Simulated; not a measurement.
# AlGaAs2: sliding across a plane, part 3 of 3

The task, for AlGaAs2: slide the crystal rigidly across a (0 1 -1) plane.

DFT LDA, scalar-relativistic, plane waves, PAW. Earlier steps stand in the parts before.

## 14. Point f = 0.583

input.yaml reads:

```yaml
crystal:
  lattice:
    - [2.0056614335, -3.4739075056, 0.0]
    - [2.0056614335, -1.1579691685, -6.5458783057]
    - [11.1982094817, 2.7984640896, -3.8182108157]
  atoms:
    - { symbol: Al, position: [0.33301184, -0.1329123966, 0.22910296] }
    - { symbol: Al, position: [0.6663451733, -0.3273457299, 0.5624362933] }
    - { symbol: Al, position: [0.9996785067, -0.5217790632, 0.8957696267] }
    - { symbol: Ga, position: [0.6668386, 0.4631221062, 0.06255965] }
    - { symbol: Ga, position: [0.0001719333, 0.2686887728, 0.3958929833] }
    - { symbol: Ga, position: [0.3335052667, 0.0742554395, 0.7292263167] }
    - { symbol: As, position: [0.1664589867, 0.0786440933, 0.9374647467] }
    - { symbol: As, position: [0.49979232, 0.4675107599, 0.27079808] }
    - { symbol: As, position: [0.8331256533, 0.2730774266, 0.6041314133] }
    - { symbol: As, position: [0.8336919067, 0.0633707827, 0.1042729767] }
    - { symbol: As, position: [0.16702524, -0.1310625506, 0.43760631] }
    - { symbol: As, position: [0.5003585733, -0.325495884, 0.7709396433] }
basis:
  ecutwfc: 420
kpoints:
  mp_grid: { grid: [7, 4, 3] }
hamiltonian:
  xc: lda
scf:
  occupations: { method: gaussian, width: 0.05 }
output:
  forces: true
  stress: true
  eigenvalues: true
  write_density: true
  write_potential: true
  elf: true
  volumetric_format: npy
```

Command:

```bash
> dft run input.yaml --threads 2 --pin off --max-ram 5120MiB --backend cpu --events-out ev --progress --plain --runs-dir out
```

Output:

```text
[... 38 lines left out ...]
SCF 1 converged in 9 iterations: F = -41301.620167 eV  dr2 = 4.38e-8
SCF converged after 9 iterations
Free energy (F): -41301.620167 eV
Harris-Foulkes:  -41301.620167 eV  (|F-HF|=3.11e-8)
Internal energy: -41301.615299 eV  (E = F + TS)
E sigma→0 (E₀):  -41301.617733 eV
Entropy (-TS):   -0.004868 eV (-0.406 meV/atom)
Fermi energy:    7.349462 eV
--- Per-component energies (eV) ---
  E_band       = -1839.962861
  E_kinetic    = 1047.802222
  E_local      = -19301.297908  (includes V_loc(G=0)·N_el)
  E_nonlocal   = -2679.922527
  E_hartree    = 9862.657651
  E_xc         = -801.578737
  E_vxc        = -745.245341  (∫ρ·V_xc dr)
  E_paw        = -17587.651662  (= ΣΔE_a)
  E_vpaw       = 113.380430  (= ΣTr[D̂ρ^β])
  E_aug_tail   = -0.000353  (compensation charges beyond the density's cutoff)
  E_ewald      = -11859.427954
  E_core_change = 17.803970  (= ΣΔE_core)
  E_smearing   = -0.004868  (= −TS)
  E_closure    = -0.000000  (closes the sum)
  Σ components = -41301.620167   (vs F -41301.620167, Δ=0.00e0)
--- Forces (eV/Å), atoms counted from 1 ---
  atom   1  Al     0.04844900    -0.01814837     0.12259479
  atom   2  Al     0.00285684     0.02380914    -0.03777639
  atom   3  Al    -2.62691998    -4.12205000     0.79410851
  atom   4  Ga     3.24195698     3.34715885    -1.72261968
  atom   5  Ga     0.04959282    -0.03213553     0.12219980
  atom   6  Ga    -0.35559378     0.32009270     0.24577676
  atom   7  As    -2.36504308    -4.92221856     1.07337366
  atom   8  As    -0.38443739     0.16524216     0.15508540
  atom   9  As     0.01952097     0.11568187    -0.04068613
  atom  10  As     2.81014028     5.23334813    -0.44919663
  atom  11  As    -0.02741905    -0.05991789    -0.07299835
  atom  12  As    -0.41308404    -0.05084380    -0.18988187
  max |Σ_I F_I| component: 2.01e-5 eV/Å
--- Stress (GPa, compression-positive) ---
        3.230863       4.916256      -1.464349
        4.916256       6.260193      -0.876089
       -1.464349      -0.876088      -0.311307
  P = ⅓ Tr σ = 3.0599 GPa (30.599 kbar)
--- Band table (eV; the first three rows and the last of 43) ---
  k-point 0: bands = ["-28.7787", "-28.6495", "-28.6323", "-28.5631", "-28.5551", "-28.2844", "-28.2832", "-28.2590", "-28.2522", "-28.2488", "-28.2260", "-28.2246", "-28.1953", "-28.1914", "-28.1874", "-28.0650", "-28.0575", "-28.0351", "-28.0266", "-28.0180", "-28.0131", "-27.9994", "-27.9983", "-27.9496", "-27.9459", "-27.9431", "-27.9421", "-27.9236", "-27.9110", "-27.9073", "-8.1233", "-8.0300", "-7.9814", "-7.9516", "-7.9228", "-7.9196", "-7.8910", "-7.8887", "-7.8812", "-7.8728", "-7.8615", "-7.8399", "-7.8323", "-7.8209", "-7.8071", "-6.6182", "-5.1028", "-4.4756", "-3.7606", "-3.6863", "-2.0912", "-0.2057", "0.5996", "0.9397", "2.0925", "2.7663", "3.3666", "3.7825", "4.3253", "4.4601", "4.9236", "5.1476", "5.3006", "5.5423", "5.8562", "6.3456", "6.4647", "6.9146", "7.1600", "8.1639", "9.0403", "9.2545", "9.5404", "9.6487", "9.9796", "10.1632", "10.5047", "10.5977", "10.9952", "11.2483", "11.4389", "11.7505", "12.0213"]
  k-point 1: bands = ["-28.7787", "-28.6495", "-28.6323", "-28.5631", "-28.5551", "-28.2844", "-28.2832", "-28.2590", "-28.2522", "-28.2488", "-28.2260", "-28.2246", "-28.1953", "-28.1914", "-28.1874", "-28.0650", "-28.0575", "-28.0351", "-28.0266", "-28.0180", "-28.0131", "-27.9994", "-27.9983", "-27.9496", "-27.9459", "-27.9431", "-27.9421", "-27.9236", "-27.9110", "-27.9073", "-8.1232", "-8.0302", "-7.9808", "-7.9525", "-7.9236", "-7.9184", "-7.8907", "-7.8894", "-7.8802", "-7.8734", "-7.8615", "-7.8400", "-7.8322", "-7.8209", "-7.8071", "-6.6093", "-5.2000", "-4.3426", "-3.7652", "-3.6608", "-2.2102", "-0.2919", "0.7294", "1.0958", "2.1839", "2.6104", "3.1901", "3.5393", "4.4886", "4.7447", "4.9328", "5.1336", "5.4111", "5.6240", "5.8045", "6.0420", "6.1888", "7.0452", "7.3537", "8.3060", "8.9703", "9.2595", "9.5241", "9.6067", "10.0329", "10.3136", "10.5433", "10.7595", "10.8017", "11.1082", "11.4132", "11.5507", "11.9447"]
  k-point 2: bands = ["-28.7787", "-28.6495", "-28.6323", "-28.5631", "-28.5551", "-28.2844", "-28.2832", "-28.2590", "-28.2522", "-28.2488", "-28.2260", "-28.2246", "-28.1953", "-28.1914", "-28.1874", "-28.0650", "-28.0575", "-28.0351", "-28.0266", "-28.0180", "-28.0131", "-27.9994", "-27.9983", "-27.9496", "-27.9459", "-27.9431", "-27.9421", "-27.9236", "-27.9110", "-27.9073", "-8.1232", "-8.0271", "-7.9807", "-7.9519", "-7.9241", "-7.9197", "-7.8909", "-7.8890", "-7.8806", "-7.8732", "-7.8615", "-7.8400", "-7.8322", "-7.8209", "-7.8072", "-6.5912", "-5.0361", "-4.3546", "-4.0591", "-3.7453", "-2.1853", "-0.2154", "0.6255", "1.3224", "2.1144", "3.1835", "3.3487", "3.9293", "4.2614", "4.6368", "4.9615", "5.0735", "5.4572", "5.5680", "5.7095", "5.8870", "6.2103", "6.8393", "7.0743", "8.2880", "8.6507", "8.9073", "9.2816", "9.5249", "9.7254", "10.3303", "10.4839", "10.5906", "10.7987", "11.1707", "11.4232", "11.6442", "11.7756"]
  k-point 42: bands = ["-28.7787", "-28.6495", "-28.6318", "-28.5628", "-28.5549", "-28.2841", "-28.2830", "-28.2590", "-28.2518", "-28.2491", "-28.2256", "-28.2245", "-28.1952", "-28.1913", "-28.1874", "-28.0651", "-28.0575", "-28.0350", "-28.0263", "-28.0179", "-28.0134", "-27.9988", "-27.9982", "-27.9496", "-27.9455", "-27.9431", "-27.9422", "-27.9239", "-27.9101", "-27.9072", "-8.1243", "-8.0201", "-7.9787", "-7.9581", "-7.9288", "-7.9154", "-7.8886", "-7.8835", "-7.8811", "-7.8780", "-7.8627", "-7.8378", "-7.8314", "-7.8256", "-7.8077", "-6.1791", "-3.8809", "-3.7636", "-3.7270", "-3.4831", "-2.1067", "0.0313", "0.4778", "0.7251", "1.4272", "1.6831", "2.4744", "3.0677", "3.5568", "3.9045", "3.9952", "4.1395", "4.3264", "4.6200", "4.8830", "5.0566", "5.5356", "6.2071", "6.3552", "7.5697", "8.2295", "9.0103", "9.3592", "9.5253", "9.8395", "10.1546", "10.5732", "10.8946", "11.2572", "11.4928", "11.9764", "12.0858", "12.4950"]
```

It took 68 s on 2 threads of Arm Neoverse V2, shared host; peak memory 0.94 GiB.

Density in a lattice plane of the grid's cell (edges 4.01 and 12.16 Å, at 0.463 of the third edge), which holds Al and Ga and As.

Ten even steps from ' ' (0.02 e/Å³) to '@' (23.09 e/Å³):
```
                
                
                
                
                
                
                
                
                
                
                
                
                
      ::**      
      ..##::    
                
                
          --    
          @@**  
                
```
Columns run along the first of these edges and rows up along the second, over one cell in 8 and 20 even steps from the bottom left corner. Atoms in the plane (fractional): Al at (1.00, 0.90), Ga at (0.67, 0.06), As at (0.50, 0.27).

ELF in the same plane.

Ten even steps from '0' (0.02) to '9' (0.89):
```
44411377
20654440
01666675
33345554
00012321
00001220
10013674
50015999
61003898
41001466
20000133
22232222
25766752
26742674
13651475
00477774
00255543
20222012
63122003
96212347
```
Columns run along the first of these edges and rows up along the second, over one cell in 8 and 20 even steps from the bottom left corner. Atoms in the plane (fractional): Al at (1.00, 0.90), Ga at (0.67, 0.06), As at (0.50, 0.27).

Both are smooth fields of the valence electrons: close to the nuclei they are not physical.

Outside the cores ELF peaks at 0.92 on the Al–As line, 1.1 Å from Al; 0.90 beside Al, off the lines to its neighbours, 0.9 Å from Al; 0.82 beside As, off the lines to its neighbours, 1.2 Å from As.

## 15. At f = 0.750

input.yaml reads:

```yaml
crystal:
  lattice:
    - [2.0056614335, -3.4739075056, 0.0]
    - [2.0056614335, -1.1579691685, -6.5458783057]
    - [11.5325532426, 2.6054306292, -4.9094087293]
  atoms:
    - { symbol: Al, position: [0.33301184, -0.17110386, 0.22910296] }
    - { symbol: Al, position: [0.6663451733, -0.42110386, 0.5624362933] }
    - { symbol: Al, position: [0.9996785067, -0.67110386, 0.8957696267] }
    - { symbol: Ga, position: [0.6668386, 0.4526934125, 0.06255965] }
    - { symbol: Ga, position: [0.0001719333, 0.2026934125, 0.3958929833] }
    - { symbol: Ga, position: [0.3335052667, -0.0473065875, 0.7292263167] }
    - { symbol: As, position: [0.1664589867, -0.07763128, 0.9374647467] }
    - { symbol: As, position: [0.49979232, 0.42236872, 0.27079808] }
    - { symbol: As, position: [0.8331256533, 0.17236872, 0.6041314133] }
    - { symbol: As, position: [0.8336919067, 0.0459884775, 0.1042729767] }
    - { symbol: As, position: [0.16702524, -0.2040115225, 0.43760631] }
    - { symbol: As, position: [0.5003585733, -0.4540115225, 0.7709396433] }
basis:
  ecutwfc: 420
kpoints:
  mp_grid: { grid: [7, 4, 3] }
hamiltonian:
  xc: lda
scf:
  occupations: { method: gaussian, width: 0.05 }
output:
  forces: true
  stress: true
  eigenvalues: true
```

Command:

```bash
> dft run input.yaml --threads 2 --pin off --max-ram 5120MiB --backend cpu --events-out ev --progress --plain --runs-dir out
```

Output, cut to the lines that bear on the results:

```text
[...]
SCF converged after 10 iterations
Free energy (F): -41302.677728 eV
[...]
E sigma→0 (E₀):  -41302.674192 eV
Entropy (-TS):   -0.007073 eV (-0.589 meV/atom)
Fermi energy:    7.380052 eV
[...]
--- Forces (eV/Å), atoms counted from 1 ---
  atom   1  Al     0.20672336     0.25433079     0.23215138
  atom   2  Al    -0.06581913     0.03658593     0.23050121
  atom   3  Al    -1.77455445    -1.55720578    -0.68166172
[...]
  atom   5  Ga     0.06096168     0.11553572    -0.06320229
  atom   6  Ga    -0.16298576     0.12810803     0.02134614
  atom   7  As     0.06758526    -0.60419238     1.58980965
  atom   8  As     0.14817635    -0.02193870    -0.07883922
[...]
--- Stress (GPa, compression-positive) ---
        0.939598       1.922907      -0.886096
        1.922907      -0.843952      -0.073983
       -0.886096      -0.073983       0.158728
  P = ⅓ Tr σ = 0.0848 GPa (0.848 kbar)
--- Band table (eV; the first three rows and the last of 43) ---
[...]
```

It took 51 s on 2 threads of Arm Neoverse V2, shared host; peak memory 0.95 GiB.

## 16. f = 0.917

input.yaml reads:

```yaml
crystal:
  lattice:
    - [2.0056614335, -3.4739075056, 0.0]
    - [2.0056614335, -1.1579691685, -6.5458783057]
    - [11.8668970036, 2.4123971688, -6.0006066428]
  atoms:
    - { symbol: Al, position: [0.33301184, -0.2092953234, 0.22910296] }
    - { symbol: Al, position: [0.6663451733, -0.5148619901, 0.5624362933] }
    - { symbol: Al, position: [0.9996785067, -0.8204286568, 0.8957696267] }
    - { symbol: Ga, position: [0.6668386, 0.4422647188, 0.06255965] }
    - { symbol: Ga, position: [0.0001719333, 0.1366980522, 0.3958929833] }
    - { symbol: Ga, position: [0.3335052667, -0.1688686145, 0.7292263167] }
    - { symbol: As, position: [0.1664589867, -0.2339066533, 0.9374647467] }
    - { symbol: As, position: [0.49979232, 0.3772266801, 0.27079808] }
    - { symbol: As, position: [0.8331256533, 0.0716600134, 0.6041314133] }
    - { symbol: As, position: [0.8336919067, 0.0286061723, 0.1042729767] }
    - { symbol: As, position: [0.16702524, -0.2769604944, 0.43760631] }
    - { symbol: As, position: [0.5003585733, -0.582527161, 0.7709396433] }
basis:
  ecutwfc: 420
kpoints:
  mp_grid: { grid: [7, 4, 3] }
hamiltonian:
  xc: lda
scf:
  occupations: { method: gaussian, width: 0.05 }
output:
  forces: true
  stress: true
  eigenvalues: true
  write_density: true
  write_potential: true
  elf: true
  volumetric_format: npy
```

Command:

```bash
> dft run input.yaml --threads 2 --pin off --max-ram 5120MiB --backend cpu --events-out ev --progress --plain --runs-dir out
```

Output, cut to the lines that bear on the results:

```text
[...]
SCF converged after 8 iterations
Free energy (F): -41305.474642 eV
[...]
E sigma→0 (E₀):  -41305.474642 eV
Fermi energy:    7.438848 eV
[...]
--- Forces (eV/Å), atoms counted from 1 ---
  atom   1  Al     0.12356303     0.14132282     0.10611817
  atom   2  Al    -0.01061233     0.02632259     0.13174273
  atom   3  Al    -1.60564993    -1.01149832     0.55866879
[...]
  atom   5  Ga     0.10293472     0.08796866    -0.14240640
  atom   6  Ga     0.19669172     0.11759890    -0.20124356
  atom   7  As    -0.20689587     0.38394951     1.74282881
  atom   8  As     0.04044304    -0.06011304     0.04931603
[...]
--- Stress (GPa, compression-positive) ---
        0.251779       1.216038      -1.505429
        1.216038      -1.934744      -1.196823
       -1.505429      -1.196823      -3.011109
  P = ⅓ Tr σ = -1.5647 GPa (-15.647 kbar)
--- Band table (eV; the first three rows and the last of 43) ---
[...]
```

It took 62 s on 2 threads of Arm Neoverse V2, shared host; peak memory 0.95 GiB.

Density in a lattice plane of the grid's cell (edges 6.94 and 13.51 Å, at 0.000 of the third edge), which holds Al and Ga.

Ten even steps from '0' (0.02 e/Å³) to '9' (26.44 e/Å³):
```
000000000000
000000000000
000000000000
000000000000
000000000000
000000000000
000000000000
000000000000
000000000000
000000000000
010000000000
059000000000
001000000000
000000000000
000000000000
000000000000
000000000000
000000000000
000000000000
000000000000
```
Columns run along the first of these edges and rows up along the second, over one cell in 12 and 20 even steps from the bottom left corner. Atoms in the plane (fractional): Al at (0.18, 0.90), Ga at (0.14, 0.40).

ELF in the same plane.

Ten even steps from '0' (0.01) to '9' (0.89):
```
615620267678
931030015767
661033001466
212443100233
100122100233
630000000267
875100000057
667523320026
776644886214
377632797763
213410387676
300220037777
521121003666
212222001243
100121001453
610000000599
872100000278
666322221047
876433576415
798522588773
```
Columns run along the first of these edges and rows up along the second, over one cell in 12 and 20 even steps from the bottom left corner. Atoms in the plane (fractional): Al at (0.18, 0.90), Ga at (0.14, 0.40).

Both are smooth fields of the valence electrons: close to the nuclei they are not physical.

The highest ELF values outside the cores: 0.92 on the Al–As line, 1.0 Å from Al; 0.78 on the As–Ga line, 1.2 Å from As.

## 17. Results of the scan

The scan, with free energies counted from the undisturbed cell:

| f | γ (mJ/m²) | shear traction (GPa) | gap on the mesh (eV) |
| --- | --- | --- | --- |
| 0.000 | 0 | -0.1 | 0.69 |
| 0.083 | 458 | 14.7 | 0.16 |
| 0.167 | 1464 | 18.1 | 0.00 |
| 0.250 | 2288 | 7.2 | 0.00 |
| 0.333 | 2413 | 1.9 | 0.00 |
| 0.417 | 2861 | 11.6 | 0.00 |
| 0.500 | 3267 | -0.9 | 0.00 |
| 0.583 | 2788 | -12.1 | 0.00 |
| 0.667 | 2315 | -2.8 | 0.00 |
| 0.750 | 2152 | -6.5 | 0.00 |
| 0.833 | 1469 | -16.1 | 0.00 |
| 0.917 | 472 | -15.0 | 0.51 |

Where the gap reads zero, the mesh chosen for the insulator is on the coarse side.

## 18. Results

What follows sums up all 3 parts.

| quantity | value |
| --- | --- |
| highest fault energy sampled | 3267 mJ/m² at f = 0.500 |
| largest shear traction sampled | 18.1 GPa |
| step 3, run with accuracy low, ecutwfc left out (against step 2) | 0.0 meV/atom |
| step 13, run with occupations.method tetrahedron_uncorrected, width left out (against step 12) | +1.3 meV/atom |

In words: Of the points run, the one at f = 0.500 is highest, 3267 mJ/m². Nothing is relaxed, so these energies are upper bounds; letting the layers move apart would lower them. The gap on the mesh, 0.69 eV at the start, reads zero at f = 0.167.
